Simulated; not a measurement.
TiWC2 under changes of volume

One of the cells (10.308 Å³/atom); the others are scaled copies at fixed shape and fractional positions:

```
CELL_PARAMETERS angstrom
1.53442 0.88590 5.05550
-1.53442 0.88590 5.05550
0.00000 -1.77180 5.05550
ATOMIC_POSITIONS crystal
W 0.00000 0.00000 0.00000
Ti 0.50000 0.50000 0.50000
C 0.75063 0.75063 0.75063
C 0.24937 0.24937 0.24937
```

The cell comes from a database or a generator and needn't be the stable form of this composition.

```yaml
Program: an electronic-structure code
Functional: LDA
Potentials_or_basis: built-in PAW
Cutoff: "420 eV (not typed: the program's choice for these potentials)"
k_mesh: 10 × 10 × 10
Occupations: fermi-dirac, width 0.05 eV
Spin: no spin polarisation
```

```csv
volume (Å³/atom),energy over the lowest point (meV/atom),pressure (GPa),largest force (eV/Å)
9.690,?,?,?
9.896,0.00,-2.4,0.089
10.102,7.56,-9.2,0.011
10.308,23.35,-15.2,0.103
10.514,46.52,-20.7,0.187
10.721,76.30,-25.5,0.265
10.927,112.02,-29.9,0.337
```

Task: What does the run at 9.690 Å³/atom give?

Result: Energy over the lowest point 1.63 meV/atom; pressure 5.1 GPa; largest force 0.197 eV/Å.

Worked out: A Birch-Murnaghan fit of order 3 (a polynomial in V^(-2/3)) to the other rows has its minimum at 9.83 Å³/atom, just outside them, with B0 = V·E''(V) = 351 GPa and B' = 4.2 at fixed shape and positions, which overstates the stiffness. It gives 1.53 meV/atom at 9.690 Å³/atom, against the run's 1.63, and -dE/dV = 5.0 GPa, against 5.1.

Energies are extrapolated to zero smearing.

Caveats: the PAW data sets come from PBE, with cores solved anew for the run's functional, which leaves a small shift of forces and pressure.

Timing: 7 timed runs behind this (LDA single point; inputs of 4 atoms) took 3.9 to 5.3 s of wall time each (median 4.2 s), on 2 threads of Arm Neoverse V1. Launch command: `dft run input.yaml --threads 2 --pin off --max-ram 5632MiB --backend cpu --events-out ev --progress --plain --runs-dir out`. The hosts were shared with other jobs. The program was a development build.
